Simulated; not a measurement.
# Tl2Pd (I4/mcm): reference runs

How does Tl2Pd come out in PBE? The cell is run as given and disturbed.

Everything below comes from runs of the program. Logs are shortened: lines on timing, memory, paths and dates and some standing lists are left out, and cuts for length are marked.

### Step 1. The crystal as given

The structure is tetragonal, space group I4/mcm (No. 140). The conventional cell has a = 6.712 Å, b = 6.712 Å, c = 5.748 Å, α = 90.00°, β = 90.00°, γ = 90.00°. Tl (site symmetry m2m) is surrounded by 4 Pd at 2.89 Å and 3 Tl at 3.14 to 3.29 Å. Pd (site symmetry 422) is surrounded by 2 Pd at 2.87 Å and 8 Tl at 2.89 Å.

### Step 2. Single point, PBE

Input file input.yaml:

```yaml
crystal:
  lattice:
    - [-3.356, 3.356, 2.874]
    - [3.356, -3.356, 2.874]
    - [3.356, 3.356, -2.874]
  atoms:
    - { symbol: Tl, position: [0.8344, 0.6656, 0.5] }
    - { symbol: Tl, position: [0.3344, 0.8344, 0.1688] }
    - { symbol: Tl, position: [0.1656, 0.3344, 0.5] }
    - { symbol: Tl, position: [0.6656, 0.1656, 0.8312] }
    - { symbol: Pd, position: [0.75, 0.75, 0.0] }
    - { symbol: Pd, position: [0.25, 0.25, 0.0] }
hamiltonian:
  xc: pbe
  pseudopotentials: { kind: paw }
kpoints:
  mp_grid: { grid: [6, 6, 6] }
scf:
  occupations: { method: fermi_dirac, width: 0.05 }
output:
  forces: true
  stress: true
  eigenvalues: true
  write_density: true
  write_potential: true
  elf: true
  volumetric_format: npy
```

Potentials or basis: built-in PAW.

Run with:

```console
> dft run input.yaml --threads 2 --pin off --max-ram 5120MiB --backend cpu --events-out ev --progress --plain --runs-dir out
```

Log:

```text
Warning: RAYON_NUM_THREADS=2 ignored (pool sized by the plan → 2); use --threads N
Engine: dft, x86_64-unknown-linux-gnu
Pseudopotentials: kind: paw
Pseudopotential: Tl, paw, valence charge 13, recommended cutoff 420 eV (normal), Tl.paw
Pseudopotential: Pd, paw, valence charge 18, recommended cutoff 420 eV (normal), Pd.paw
Functional definition: PBE
  parameter kappa = 0.804
  parameter beta = 0.06672455060314922
  exchange = pbe_x(kappa = kappa, mu = beta*pi^2/3)
  correlation = pbe_c(beta = beta)
Crystal: 6 atoms, lattice volume = 129.476 Å³
Basis set: ecut = 420 eV, 2513 PW (Γ), exchange–correlation on 80×80×80 points (8 copies of the dense FFT grid, shifted against one another)
Bands: 53, of which v1, the nominal top of the filled ones, is band 44 counted from 1 (43 counted from 0)
Symmetry: 16 space group operations
Space group: I4/mcm (ITA 140), of the structure as read, at distance tolerance 5.1e-5 Å
k-points: 30 of 216
Non-local potential: Tl, projectors of the file, l = 0: 2, l = 1: 2, l = 2: 2, l = 3: 1
Non-local potential: Pd, projectors of the file, l = 0: 2, l = 1: 2, l = 2: 2, l = 3: 1
PAW form: soft (Blöchl's): semilocal exchange-correlation on the pseudo side does not see the compensation charge
PAW one-centre angular grid: Tl, 590 points (default); XC on 64 Gauss nodes
PAW one-centre angular grid: Pd, 590 points (default); XC on 64 Gauss nodes
Initial density: superposition of atomic densities (neutral atoms: chi_scale 0, normalization atom), corrected by the library's trained network
Initial wavefunctions: pseudopotential atomic-orbital guess
Functional: x = pbe(κ = 0.804, μ = 0.2195149727645171), c = pbe(β = 0.06672455060314922)
SCF iter   1: F=—  HF=-59722.896072 eV  |F-HF|=—  |Δ(HF+E_count)|=         —  Δρ=2.45e-3  dr2=9.40e-3  ethr=1.77e-3  ⟨swp⟩=5.9  Hψ=5650  notcnv=0  defer=12
preconditioner: auto → Kerker (q_TF=auto, 2.558 Å⁻¹)  [metal: Δε(μ)=0.083 eV  Ē_g=11.774 eV  σ=0.050 eV  W_gap=0.38  n_scr=42 (ndim 8)  ℏωp=27.7 eV  f_vac=0.000  D(μ)=2.56/eV (n_scr^D=16)]
SCF iter   2: F=—  HF=-59722.897634 eV  |F-HF|=—  |Δ(HF+E_count)|=   1.56e-3  Δρ=1.06e-3  dr2=1.86e-3  ethr=1.07e-5  ⟨swp⟩=2.7  Hψ=2982  notcnv=0  defer=46
SCF iter   3: F=—  HF=-59722.897745 eV  |F-HF|=—  |Δ(HF+E_count)|=   1.11e-4  Δρ=3.58e-4  dr2=2.77e-4  ethr=2.11e-6  ⟨swp⟩=1.8  Hψ=1648  notcnv=0  defer=46
SCF iter   4: F=—  HF=-59722.897739 eV  |F-HF|=—  |Δ(HF+E_count)|=   5.98e-6  Δρ=7.70e-5  dr2=1.02e-5  ethr=3.14e-7  ⟨swp⟩=2.0  Hψ=1838  notcnv=0  defer=46
SCF iter   5: F=—  HF=-59722.897740 eV  |F-HF|=—  |Δ(HF+E_count)|=   2.65e-7  Δρ=2.34e-5  dr2=1.01e-6  ethr=1.16e-8  ⟨swp⟩=2.3  Hψ=2236  notcnv=0  defer=46
SCF iter   6: F=-59722.897740 eV  HF=-59722.897740 eV  |F-HF|=1.75e-8  |Δ(HF+E_count)|=   5.20e-8  Δρ=5.81e-6  dr2=6.44e-8  ethr=1.14e-10  ⟨swp⟩=10.7  Hψ=11056  notcnv=0
SCF 1 converged in 6 iterations: F = -59722.897740 eV  dr2 = 6.44e-8
SCF converged after 6 iterations
Free energy (F): -59722.897740 eV
Harris-Foulkes:  -59722.897740 eV  (|F-HF|=1.75e-8)
Internal energy: -59722.875731 eV  (E = F + TS)
E sigma→0 (E₀):  -59722.886735 eV
Entropy (-TS):   -0.022009 eV (-3.668 meV/atom)
Fermi energy:    14.123437 eV
--- Per-component energies (eV) ---
  E_band       = -268.215134
  E_kinetic    = 2376.390786
  E_local      = -8196.965524  (includes V_loc(G=0)·N_el)
  E_nonlocal   = 1704.586560
  E_hartree    = 3303.124271
  E_xc         = -1261.039222
  E_vxc        = -993.858195  (∫ρ·V_xc dr)
  E_paw        = -48166.694047  (= ΣΔE_a)
  E_vpaw       = -1764.606991  (= ΣTr[D̂ρ^β])
  E_aug_tail   = 0.000512  (compensation charges beyond the density's cutoff)
  E_ewald      = -9482.279068
  E_smearing   = -0.022009  (= −TS)
  E_closure    = 0.000000  (closes the sum)
  Σ components = -59722.897740   (vs F -59722.897740, Δ=0.00e0)
--- Forces (eV/Å), atoms counted from 1 ---
  atom   1  Tl    -0.08475219     0.08475219     0.00000000
  atom   2  Tl     0.08475219     0.08475219     0.00000000
  atom   3  Tl     0.08475219    -0.08475219     0.00000000
  atom   4  Tl    -0.08475219    -0.08475219     0.00000000
  atom   5  Pd    -0.00000000     0.00000000     0.00000000
  atom   6  Pd    -0.00000000    -0.00000000     0.00000000
  max |Σ_I F_I| component: 4.51e-17 eV/Å
--- Stress (GPa, compression-positive) ---
        5.836722       0.000000      -0.000000
        0.000000       5.836722       0.000000
       -0.000000       0.000000       5.971420
  P = ⅓ Tr σ = 5.8816 GPa (58.816 kbar)
--- Band table (eV; the first three rows and the last of 30) ---
  k-point 0: bands = ["-70.1888", "-70.1786", "-36.0044", "-35.9584", "-35.9584", "-35.9455", "-35.9455", "-35.8661", "2.2417", "2.3572", "2.3832", "2.3832", "2.4381", "2.4390", "2.4935", "2.5877", "2.5877", "2.5952", "2.6529", "2.7451", "2.7451", "2.7542", "2.7706", "2.7706", "2.9441", "2.9553", "2.9553", "2.9595", "3.7923", "8.2089", "8.9316", "8.9316", "10.2359", "11.0090", "11.1753", "11.7401", "11.9087", "11.9087", "12.1081", "12.2803", "12.2803", "12.5515", "13.8011", "13.9623", "13.9623", "14.3799", "14.8865", "14.8865", "14.9196", "16.5030", "18.4371", "20.9358", "20.9624"]
  k-point 1: bands = ["-70.1888", "-70.1786", "-36.0044", "-35.9585", "-35.9584", "-35.9455", "-35.9455", "-35.8661", "2.2425", "2.2748", "2.4017", "2.4119", "2.4356", "2.4697", "2.5167", "2.5810", "2.5858", "2.6029", "2.6272", "2.6745", "2.7428", "2.7926", "2.8082", "2.8096", "2.9253", "2.9332", "2.9540", "2.9738", "4.0061", "8.0032", "8.7244", "9.0510", "10.1683", "10.8482", "11.2368", "11.2610", "11.5282", "12.0234", "12.2339", "12.2584", "12.2752", "12.3733", "13.1844", "13.4939", "14.4546", "14.4885", "14.9207", "15.9209", "16.4022", "17.2588", "18.7721", "19.1685", "19.3371"]
  k-point 2: bands = ["-70.1888", "-70.1786", "-36.0045", "-35.9588", "-35.9584", "-35.9456", "-35.9455", "-35.8661", "2.1971", "2.3596", "2.3610", "2.3868", "2.4101", "2.4265", "2.5362", "2.5653", "2.5887", "2.6401", "2.6629", "2.6734", "2.7394", "2.7842", "2.8249", "2.8476", "2.8840", "2.9123", "2.9820", "2.9840", "4.6569", "7.0629", "8.4011", "9.3755", "10.1413", "10.5796", "10.9975", "11.0928", "11.4047", "11.5323", "12.1584", "12.1996", "12.3370", "12.4297", "12.8166", "13.5911", "14.3334", "15.0580", "15.5718", "16.4194", "17.7433", "18.8156", "18.9187", "19.6383", "19.8682"]
  k-point 29: bands = ["-70.1887", "-70.1786", "-36.0047", "-35.9588", "-35.9588", "-35.9456", "-35.9456", "-35.8662", "2.2281", "2.3010", "2.3247", "2.4319", "2.4855", "2.4855", "2.4953", "2.4953", "2.5610", "2.5610", "2.5966", "2.6655", "2.6690", "2.8265", "2.9057", "2.9198", "2.9198", "2.9212", "2.9816", "2.9816", "7.2075", "7.2385", "7.2385", "8.4181", "9.2060", "9.7893", "10.3275", "10.3275", "10.8672", "11.1764", "11.3025", "11.7940", "12.1738", "12.1738", "12.3503", "14.0118", "15.3306", "17.7698", "18.3428", "18.3428", "18.6307", "18.9124", "18.9124", "20.8973", "21.7135"]
```

Run time: 4.5 s. Hardware: 2 threads of AMD EPYC 7B13 (Zen 3), shared host; peak memory 0.56 GiB.

Results:

```yaml
Free_energy: -59722.8977 eV
Pressure: 5.9 GPa
Largest_force: 0.120 eV/Å
Band_gap_on_the_k_mesh: none (metal or under the smearing width)
```

Forces in eV/Å, atoms in the order of the input:
```
Tl  -0.085  0.085  0.000
Tl   0.085  0.085  0.000
Tl   0.085 -0.085  0.000
Tl  -0.085 -0.085  0.000
Pd   0.000  0.000  0.000
Pd   0.000  0.000  0.000
```

Stress tensor (GPa, compression positive):
```
5.84 0.00 0.00
0.00 5.84 0.00
0.00 0.00 5.97
```

Spin-orbit coupling is left out, which matters for the levels of Tl.

### Step 3. Single point, PBE (atoms moved at random, drawn with an rms of 0.05 Å)

Input file input.yaml:

```yaml
crystal:
  lattice:
    - [-3.356, 3.356, 2.874]
    - [3.356, -3.356, 2.874]
    - [3.356, 3.356, -2.874]
  atoms:
    - { symbol: Tl, position: [0.826567, 0.669781, 0.49556] }
    - { symbol: Tl, position: [0.333188, 0.838218, 0.176175] }
    - { symbol: Tl, position: [0.172484, 0.330821, 0.507264] }
    - { symbol: Tl, position: [0.673077, 0.173815, 0.844509] }
    - { symbol: Pd, position: [0.744816, 0.741732, 0.00795] }
    - { symbol: Pd, position: [0.255635, 0.249368, 0.011728] }
hamiltonian:
  xc: pbe
  pseudopotentials: { kind: paw }
kpoints:
  mp_grid: { grid: [6, 6, 6] }
scf:
  occupations: { method: fermi_dirac, width: 0.05 }
output:
  forces: true
  stress: true
  eigenvalues: true
  write_density: true
  write_potential: true
  elf: true
  volumetric_format: npy
```

Potentials or basis: built-in PAW.

Run with:

```console
> dft run input.yaml --threads 2 --pin off --max-ram 5120MiB --backend cpu --events-out ev --progress --plain --runs-dir out
```

Log:

```text
Warning: RAYON_NUM_THREADS=2 ignored (pool sized by the plan → 2); use --threads N
[... 1 set-up line as earlier in the session ...]
[... 68 lines left out ...]
  k-point 1: bands = ["-70.2124", "-70.2017", "-36.0309", "-35.9909", "-35.9774", "-35.9750", "-35.9620", "-35.8900", "2.2534", "2.2553", "2.4052", "2.4179", "2.4449", "2.4831", "2.5186", "2.5589", "2.5734", "2.5847", "2.6294", "2.6612", "2.7532", "2.7581", "2.7987", "2.8022", "2.9347", "2.9438", "2.9602", "2.9722", "4.0032", "7.9510", "8.7209", "9.0004", "10.1438", "10.8314", "11.2306", "11.2640", "11.4831", "12.0147", "12.2138", "12.2255", "12.3425", "12.3732", "13.1209", "13.5043", "14.3503", "14.6057", "14.9539", "15.8620", "16.4112", "17.4048", "18.7669", "19.1133", "19.2883"]
  k-point 2: bands = ["-70.2124", "-70.2017", "-36.0310", "-35.9911", "-35.9775", "-35.9751", "-35.9620", "-35.8900", "2.2126", "2.3434", "2.3765", "2.3906", "2.3966", "2.4755", "2.5010", "2.5453", "2.5724", "2.6321", "2.6732", "2.6784", "2.7514", "2.7576", "2.8232", "2.8398", "2.8892", "2.9202", "2.9646", "2.9810", "4.6538", "7.0358", "8.4138", "9.3279", "10.1046", "10.5446", "10.9590", "11.0096", "11.3933", "11.4734", "12.1389", "12.1617", "12.3110", "12.4552", "12.8805", "13.5934", "14.4732", "14.9819", "15.5929", "16.4166", "17.7090", "18.8155", "18.9314", "19.6516", "19.8520"]
  k-point 111: bands = ["-70.2124", "-70.2017", "-36.0312", "-35.9913", "-35.9775", "-35.9754", "-35.9620", "-35.8901", "2.2619", "2.3440", "2.3559", "2.4358", "2.4657", "2.4724", "2.4896", "2.4963", "2.5182", "2.5631", "2.5748", "2.6647", "2.6829", "2.8270", "2.8686", "2.8959", "2.9148", "2.9432", "2.9573", "2.9788", "7.1006", "7.2267", "7.3929", "8.4324", "9.1479", "9.7776", "10.2593", "10.3016", "10.8298", "11.1183", "11.2521", "11.7626", "12.1266", "12.1537", "12.3618", "14.0079", "15.2404", "17.9069", "18.2731", "18.3940", "18.4922", "18.9335", "19.1152", "20.9209", "21.6913"]
```

rho_z.tsv:

```text
# z_ang	rho[e/angstrom^3]
# format = dft-planar-average/11
# lattice	-3.356000000	3.356000000	2.874000000
# lattice	3.356000000	-3.356000000	2.874000000
# lattice	3.356000000	3.356000000	-2.874000000
# sites	6
# site	81	1.136925544	2.189273176	2.876264712
# site	81	2.286123980	-1.103637380	2.860293894
# site	81	2.233756956	1.170999012	-0.011378166
# site	81	1.158648932	4.509695476	0.006848742
# site	46	0.016330296	0.037030104	4.249490652
# site	46	0.018327116	0.060391220	1.417672350
0.000000	1.433801e0
0.138711	1.426614e0
0.277423	1.353448e0
0.416134	1.219646e0
0.554845	1.046026e0
0.693557	8.694024e-1
[... 32 lines left out ...]
5.271032	1.252854e0
5.409743	1.374789e0
```

It took 29 s on 2 threads of AMD EPYC 7B13 (Zen 3), shared host; peak memory 0.8 GiB.

What came out:

```yaml
Free_energy: -59722.8315 eV
Pressure: 6.4 GPa
Largest_force: 0.658 eV/Å
Band_gap_on_the_k_mesh: none (metal or under the smearing width)
```

Forces on the atoms (eV/Å):
```
Tl   0.124  0.643 -0.064
Tl  -0.040  0.198 -0.008
Tl   0.314 -0.242 -0.025
Tl  -0.351 -0.005 -0.087
Pd  -0.005 -0.289  0.411
Pd  -0.042 -0.306 -0.227
```

Stress tensor (GPa, compression positive):
```
 6.12  0.11  0.05
 0.11  6.56 -0.05
 0.05 -0.05  6.67
```

Levels at points of the mesh, in eV from the Fermi level:
| k point | band 41 | band 42 | band 43 | band 44 | band 45 | band 46 | band 47 | band 48 |
| --- | --- | --- | --- | --- | --- | --- | --- | --- |
| (0.00, 0.00, 0.00) | -1.86 | -1.60 | -0.41 | -0.33 | -0.18 | 0.43 | 0.68 | 0.73 |
| (0.00, 0.00, -0.50) | -1.83 | -1.74 | -1.51 | 0.14 | 0.22 | 1.07 | 1.60 | 1.74 |
| (0.00, -0.50, 0.00) | -1.75 | -1.66 | -1.26 | -1.21 | 1.43 | 1.56 | 2.98 | 3.04 |
| (0.00, -0.50, -0.50) | -1.71 | -1.68 | -1.27 | -1.23 | 1.46 | 1.54 | 2.99 | 3.04 |
| (-0.50, 0.00, 0.00) | -1.71 | -1.69 | -1.26 | -1.24 | 1.47 | 1.53 | 3.00 | 3.03 |
| (-0.50, 0.00, -0.50) | -1.74 | -1.65 | -1.27 | -1.22 | 1.42 | 1.55 | 2.97 | 3.03 |
| (-0.50, -0.50, 0.00) | -1.82 | -1.68 | -1.55 | 0.03 | 0.10 | 1.12 | 1.66 | 1.77 |
| (-0.50, -0.50, -0.50) | -2.00 | -1.98 | -1.77 | -0.12 | 1.11 | 3.78 | 4.14 | 4.26 |

Spin-orbit coupling is left out, which matters for the levels of Tl.
